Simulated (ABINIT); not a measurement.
# ZrB: band structure with PBE

The system is ZrB.

```
CELL_PARAMETERS angstrom
0.00000 2.32500 2.32500
2.32500 0.00000 2.32500
2.32500 2.32500 0.00000
ATOMIC_POSITIONS crystal
Zr 0.00000 0.00000 0.00000
B 0.50000 0.50000 0.50000
```

```yaml
Program: ABINIT 10.8.3 (patched build)
Task: band structure
Functional: PBE
Potentials_or_basis: JTH PAW PBE v2.0
Cutoff: 463 eV
k_mesh: 10 × 10 × 10
Occupations: fermi-dirac, width 0.05 eV
Spin: no spin polarisation
Fine-grid_cutoff: 925.187 eV
```

* Pressure: 34.5 GPa
* Band gap on the k mesh: none (metal or under the smearing width)
* Valence electrons inside the program's atomic spheres: Zr 9.20; B 1.81

Levels at the corners of the path, in eV from the Fermi level:
```
point  band 6  band 7  band 8  band 9  band 10  band 11
    Γ    1.93    1.93    1.93    3.71     3.71     3.82
    X   -1.11   -0.30    2.55    2.55     5.49     6.95
    W   -0.96   -0.96   -0.96    5.21     5.21     6.96
    K   -1.74   -0.71    0.28    3.22     6.06     7.29
    Γ    1.93    1.93    1.93    3.71     3.71     3.82
    L   -3.61   -1.41   -1.41    5.78     5.78     7.38
    U   -1.74   -0.71    0.28    3.22     6.06     7.29
    W   -0.96   -0.96   -0.96    5.21     5.21     6.96
    L   -3.61   -1.41   -1.41    5.78     5.78     7.38
    K   -1.74   -0.71    0.28    3.22     6.06     7.29
```

It took 24 s on 1 thread of Arm Neoverse V1, with other jobs on the host, peak memory 0.12 GiB.

Caveat: the pressure on the cell as given is tens of GPa.
